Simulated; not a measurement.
# Ga: response to strain

Ga is deformed so: equal xx and yy strain of -3 %. What stress and forces result, by LAPW, PAW and all-electron datasets made for the crystal?

Method: DFT PBEsol, scalar-relativistic.

## 1. The structure to begin with

The structure is monoclinic, space group C2/c (No. 15). The conventional cell has a = 2.766 Å, b = 8.053 Å, c = 3.332 Å, α = 90.00°, β = 92.02°, γ = 90.00°. Around Ga (site symmetry 2) lie 8 Ga at 2.69 to 2.92 Å.

Coordinates:

```cif
data_structure
_symmetry_space_group_name_H-M 'C2/c'
_symmetry_Int_Tables_number 15
_cell_length_a 2.7660
_cell_length_b 8.0530
_cell_length_c 3.3320
_cell_angle_alpha 90.000
_cell_angle_beta 92.020
_cell_angle_gamma 90.000
_cell_volume 74.17
loop_
_atom_site_label
_atom_site_type_symbol
_atom_site_symmetry_multiplicity
_atom_site_Wyckoff_symbol
_atom_site_fract_x
_atom_site_fract_y
_atom_site_fract_z
_atom_site_occupancy
Ga1 Ga 4 e 0.50000 0.63100 0.25000 1
```

The file gives the conventional cell by its symmetry; the runs use the cell typed in the input.

Atoms are numbered in the order of the input: Ga1, Ga2.

## 2. After the deformation

Space group C2/c before, C2/c after.

## 3. Full-potential LAPW

input.yaml reads:

```yaml
crystal:
  lattice:
    - [1.34151, -3.905705, 0.0]
    - [1.34151, 3.905705, 0.0]
    - [-0.1139265, 0.0, 3.32993]
  atoms:
    - { symbol: Ga, position: [0.869, 0.131, 0.25] }
    - { symbol: Ga, position: [0.131, 0.869, 0.75] }
kpoints:
  mp_grid: { grid: [14, 14, 11] }
  band_path:
    path:
      - [0.0, 0.0, 0.0]
      - [-0.5, 0.5, 0.0]
      - [-0.5, 0.5, 0.5]
      - [0.0, 0.0, 0.5]
      - [0.0, 0.0, 0.0]
      - [-0.5, 0.0, 0.5]
      - [0.0, 0.0, 0.0]
      - [-0.5, 0.0, 0.0]
    npoints: 5
scf:
  occupations: { method: fermi_dirac, width: 0.03 }
hamiltonian:
  xc: pbesol
  pseudopotentials: { kind: all_electron, lapw: { basis_error: 0.0005 } }
output:
  forces: true
  stress: true
  eigenvalues: true
```

On the command line:

```console
$ dft run input.yaml --threads 1 --pin off --max-ram 3072MiB --backend cpu --events-out ev --progress --plain --runs-dir out
```

Log, cut to the lines that bear on the results:

```text
LAPW: plane waves up to 8.718 Å⁻¹, error target 5.0e-4 eV per atom; small_component_spin mean_spin; Ga in spheres of 1.319 Å, 21 of its electrons in bands, Dirac shells []
[...]
Pseudopotentials: kind: all_electron
Pseudopotential: Ga, LAPW, valence charge 21, Koelling and Harmon's equation, gaussian nucleus
Functional definition: PBEsol
[...]
Crystal: 2 atoms, lattice volume = 34.895 Å³
Basis set: ecut = 289.58777061739227 eV, 385 PW (Γ), FFT grids on a1+a2, a2, a3, exchange–correlation at level 2
Bands: 26, of which v1, the nominal top of the filled ones, is band 21 counted from 1 (20 counted from 0)
Symmetry: 4 space group operations
Space group: C2/c (ITA 15), of the structure as read, at distance tolerance 3.3e-5 Å
k-points: 582 of 2156
[...]
SCF iter   1: F=—  HF=-105720.151224 eV  |F-HF|=—  |Δ(HF+E_count)|=         —  Δρ=1.38e-2  dr2=3.88e-2  ethr=9.22e-5  ⟨swp⟩=3.0  Hψ=101997  notcnv=0
[...]
the basis was enlarged: its passes take 67.6 KiB over the memory plan, 1 of 1 planned eigensolver slots
[...]
SCF iter   7: F=-105720.057642 eV  HF=-105720.057642 eV  |F-HF|=3.35e-10  |Δ(HF+E_count)|=   1.36e-7  Δρ=1.65e-5  dr2=7.52e-8  ethr=5.17e-9  ⟨swp⟩=2.0  Hψ=42535  notcnv=0
[...]
NSCF: frozen V_eff on 36 k-points
SCF converged after 7 iterations
Free energy (F): -105720.057642 eV
[...]
E sigma→0 (E₀):  -105720.056639 eV
Entropy (-TS):   -0.002006 eV (-1.003 meV/atom)
Fermi energy:    12.812419 eV
[...]
--- Forces (eV/Å), atoms counted from 1 ---
  atom   1  Ga     0.00000000     0.17110322    -0.00000000
  atom   2  Ga    -0.00000000    -0.17110322     0.00000000
[...]
--- Stress (GPa, compression-positive) ---
        2.354120       0.000000       0.246691
        0.000000       2.692276      -0.000000
        0.246691      -0.000000       0.849747
  P = ⅓ Tr σ = 1.9654 GPa (19.654 kbar)
--- Band table (eV; the first three rows and the last of 582) ---
  k-point 0: bands = ["-130.6236", "-130.6224", "-81.5394", "-81.5330", "-81.5201", "-81.5159", "-81.5152", "-81.5104", "-2.3973", "-2.3847", "-2.3513", "-2.3313", "-1.9813", "-1.9807", "-1.9500", "-1.9435", "-1.9227", "-1.7753", "1.0997", "10.7101", "11.4590", "13.9472", "17.9012", [...]
[...]
```

Run time: 81 s. Hardware: 1 thread of Intel Xeon Platinum 8488C (Sapphire Rapids), shared host; peak memory 1.4 GiB.

Read from it: pressure 1.97 GPa; no gap; largest force 0.171 eV/Å.

## 4. Frozen-core PAW

input.yaml reads:

```yaml
crystal:
  lattice:
    - [1.34151, -3.905705, 0.0]
    - [1.34151, 3.905705, 0.0]
    - [-0.1139265, 0.0, 3.32993]
  atoms:
    - { symbol: Ga, position: [0.869, 0.131, 0.25] }
    - { symbol: Ga, position: [0.131, 0.869, 0.75] }
kpoints:
  mp_grid: { grid: [14, 14, 11] }
scf:
  occupations: { method: fermi_dirac, width: 0.03 }
hamiltonian:
  xc: pbesol
  pseudopotentials: { kind: paw }
output:
  forces: true
  stress: true
  eigenvalues: true
  efg: { contact_densities: true }
  write_density: true
  write_potential: true
  elf: true
  volumetric_format: npy
```

On the command line:

```console
$ dft run input.yaml --threads 1 --pin off --max-ram 3072MiB --backend cpu --events-out ev --progress --plain --runs-dir out
```

Log, cut to the lines that bear on the results:

```text
[...]
Pseudopotentials: kind: paw
Pseudopotential: Ga, paw, valence charge 13, recommended cutoff 420 eV (normal)
[... 1 set-up line as earlier in the session ...]
[...]
Crystal: 2 atoms, lattice volume = 34.895 Å³
Basis set: ecut = 420 eV, 673 PW (Γ), exchange–correlation on 60×60×48 points (8 copies of the dense FFT grid, shifted against one another)
Bands: 17, of which v1, the nominal top of the filled ones, is band 13 counted from 1 (12 counted from 0)
[... 2 set-up lines as earlier in the session ...]
k-points: 582 of 2156
[...]
SCF iter   1: F=—  HF=-7486.371509 eV  |F-HF|=—  |Δ(HF+E_count)|=         —  Δρ=2.47e-3  dr2=1.59e-3  ethr=1.77e-3  ⟨swp⟩=5.9  Hψ=47250  notcnv=0
[...]
  atom   1  Ga     0.00000000     0.17231975    -0.00000000
  atom   2  Ga    -0.00000000    -0.17231975     0.00000000
[...]
--- Stress (GPa, compression-positive) ---
        2.311532       0.000000       0.245653
        0.000000       2.653430      -0.000000
        0.245653      -0.000000       0.811587
  P = ⅓ Tr σ = 1.9255 GPa (19.255 kbar)
--- PAW observables at the nuclei: V_zz in 10²¹ V/m², potentials from the cell's mean, atoms counted from 1 ---
  atom   1  Ga V_zz =    +2.986541   η = 0.2660   by run symmetry: allowed
            electrostatic potential = -4134.035767 V   contact ρ = 187067.587985 e/Å³
  atom   2  Ga V_zz =    +2.986541   η = 0.2660   by run symmetry: allowed
            electrostatic potential = -4134.035767 V   contact ρ = 187067.587985 e/Å³
--- Band table (eV; the first three rows and the last of 582) ---
  k-point 0: bands = ["-4.6318", "-4.6196", "-4.5857", "-4.5651", "-4.2165", "-4.2149", "-4.1842", "-4.1787", "-4.1576", "-4.0105", "-1.1259", "8.4834", "9.2314", "11.7194", "15.6740", "20.9932", "21.1656"]
[...]
```

Wall time 16 s (1 thread of Intel Xeon Platinum 8488C (Sapphire Rapids), shared host); peak memory 0.61 GiB.

Result: pressure 1.93 GPa; no gap; largest force 0.172 eV/Å; Vzz Ga1 2.99 (η = 0.27) (10²¹ V/m²).

The fields are shown in the conventional cell of this run's space group, carried over from its grid by interpolation.

Density in a lattice plane of the grid's cell (edges 7.81 and 3.33 Å, at 0.500 of the third edge), which holds Ga.

Values in e/Å³, 6 rows by 12 columns:
```
 0.10  0.07  0.11  0.35 11.57  6.97  0.34  0.16  0.14  0.17  0.24  0.20
 0.10  0.07  0.11  0.35 11.68  7.03  0.34  0.16  0.14  0.17  0.24  0.20
 0.10  0.12  0.16  0.22  0.48  0.46  0.29  0.46  0.48  0.22  0.16  0.12
 0.10  0.20  0.24  0.17  0.14  0.16  0.34  7.03 11.68  0.35  0.11  0.07
 0.10  0.20  0.24  0.17  0.14  0.16  0.34  6.97 11.57  0.35  0.11  0.07
 0.10  0.12  0.16  0.22  0.49  0.46  0.29  0.46  0.49  0.22  0.16  0.12
```
Columns run along the first of these edges and rows up along the second, over one cell in 12 and 6 even steps from the bottom left corner. Atoms in the plane (fractional): Ga at (0.63, 0.25), Ga at (0.37, 0.75).

ELF in the same plane.

Ten even steps from ' ' (0.04) to '@' (0.50):
```
--....::==++++==..  ::++##%%**++++**##%%@@%%##++
--..  ..--++++::..##  ==**%%++----++##@@@@@@%%**
--....::==++++==..  ::++##%%**++++**##%%@@%%##++
::--==++**##**++====++##@@##++====++**##**++==--
--++##%%@@%%##**++++**%%##++::  ..==++++==::....
--**%%@@@@@@##++----++%%**==  ##..::++++--..  ..
--++##%%@@%%##**++++**%%##++::  ..==++++==::....
::--==++**##**++++++++##@@##++++++++**##**++==--
```
Columns run along the first of these edges and rows up along the second, over one cell in 24 and 8 even steps from the bottom left corner. Atoms in the plane (fractional): Ga at (0.63, 0.25), Ga at (0.37, 0.75).

Both are smooth fields of the valence electrons: close to the nuclei they are not physical.

Maxima of ELF outside the ion cores: 0.50 on the Ga–Ga line, 1.3 Å from Ga.

## 5. All-electron PAW on datasets made for the crystal

input.yaml: that of step 4 with these lines changed.

```diff
@@ -14,3 +14,3 @@
   xc: pbesol
-  pseudopotentials: { kind: paw }
+  pseudopotentials: { kind: all_electron, datasets: crystal }
 output:
@@ -20,5 +20 @@
   efg: { contact_densities: true }
-  write_density: true
-  write_potential: true
-  elf: true
-  volumetric_format: npy
```

On the command line:

```console
$ dft run input.yaml --threads 1 --pin off --max-ram 3072MiB --backend cpu --events-out ev --progress --plain --runs-dir out
```

Log, cut to the lines that bear on the results:

```text
[...]
[... 1 set-up line as earlier in the session ...]
Pseudopotential: Ga, paw, valence charge 13, recommended cutoff 260 eV (normal), Koelling and Harmon's equation, gaussian nucleus
[... 1 set-up line as earlier in the session ...]
[...]
Crystal: 2 atoms, lattice volume = 34.895 Å³
Basis set: ecut = 260 eV, 341 PW (Γ), exchange–correlation on 48×48×36 points (8 copies of the dense FFT grid, shifted against one another)
Bands: 17, of which v1, the nominal top of the filled ones, is band 13 counted from 1 (12 counted from 0)
[... 2 set-up lines as earlier in the session ...]
k-points: 582 of 2156
[...]
SCF iter   1: F=—  HF=-105720.056432 eV  |F-HF|=—  |Δ(HF+E_count)|=         —  Δρ=2.30e-2  dr2=1.74e-1  ethr=7.02e-4  ⟨swp⟩=3.4  Hψ=50640  notcnv=0
[...]
--- Forces (eV/Å), atoms counted from 1 ---
  atom   1  Ga     0.00000000     0.17120806    -0.00000000
  atom   2  Ga    -0.00000000    -0.17120806     0.00000000
[...]
--- Stress (GPa, compression-positive) ---
        2.354264       0.000000       0.246810
        0.000000       2.693348      -0.000000
        0.246810      -0.000000       0.849715
  P = ⅓ Tr σ = 1.9658 GPa (19.658 kbar)
--- PAW observables at the nuclei: V_zz in 10²¹ V/m², potentials from the cell's mean, atoms counted from 1 ---
  atom   1  Ga V_zz =    +3.005790   η = 0.2655   by run symmetry: allowed
            electrostatic potential = -4132.406129 V   contact ρ = 187135.592649 e/Å³
  atom   2  Ga V_zz =    +3.005790   η = 0.2655   by run symmetry: allowed
            electrostatic potential = -4132.406129 V   contact ρ = 187135.592649 e/Å³
--- Band table (eV; the first three rows and the last of 582) ---
  k-point 0: bands = ["-2.3971", "-2.3843", "-2.3513", "-2.3315", "-1.9810", "-1.9810", "-1.9502", "-1.9432", "-1.9226", "-1.7751", "1.0997", "10.7101", "11.4590", "13.9473", "17.9012", "23.2295"]
[...]
```

It took 41 s on 1 thread of Intel Xeon Platinum 8488C (Sapphire Rapids), shared host; peak memory 0.97 GiB.

Read from it: pressure 1.97 GPa; no gap; largest force 0.171 eV/Å; Vzz Ga1 3.01 (η = 0.27) (10²¹ V/m²).

## 6. Stress and forces compared

Stress (GPa, compression positive):

```csv
method,xx,yy,zz,yz,xz,xy
LAPW,2.35,2.69,0.85,0.00,0.25,0.00
PAW,2.31,2.65,0.81,0.00,0.25,0.00
crystal datasets,2.35,2.69,0.85,0.00,0.25,0.00
```

Forces (eV/Å):

```
atom  LAPW x  LAPW y  LAPW z  PAW x   PAW y  PAW z  crystal datasets x  crystal datasets y  crystal datasets z
 Ga1   0.000   0.171   0.000  0.000   0.172  0.000               0.000               0.171               0.000
 Ga2   0.000  -0.171   0.000  0.000  -0.172  0.000               0.000              -0.171               0.000
```

| method | pressure (GPa) | largest force (eV/Å) | Vzz Ga1 (10²¹ V/m²) | SCF cycles, all passes |
| --- | --- | --- | --- | --- |
| LAPW | 1.97 | 0.171 | – | 7 |
| PAW | 1.93 | 0.172 | 2.99 | 7 |
| crystal datasets | 1.97 | 0.171 | 3.01 | 8 |

## 7. Outcome

| quantity | value |
| --- | --- |
| pressure | LAPW 1.97, PAW 1.93, crystal datasets 1.97 GPa |
| largest shear or deviatoric stress (LAPW) | 1.12 GPa |

In words: The largest part of the stress beyond the pressure is 1.12 GPa in size, in the zz component; the atoms are carried along and not relaxed. No run of the undeformed cell stands beside it, so the pressure holds what the given cell had before the change. PAW: stress within 0.04 GPa of LAPW, forces within 1 meV/Å. Crystal datasets: stress within 0.01 GPa of LAPW, forces within 1 meV/Å.
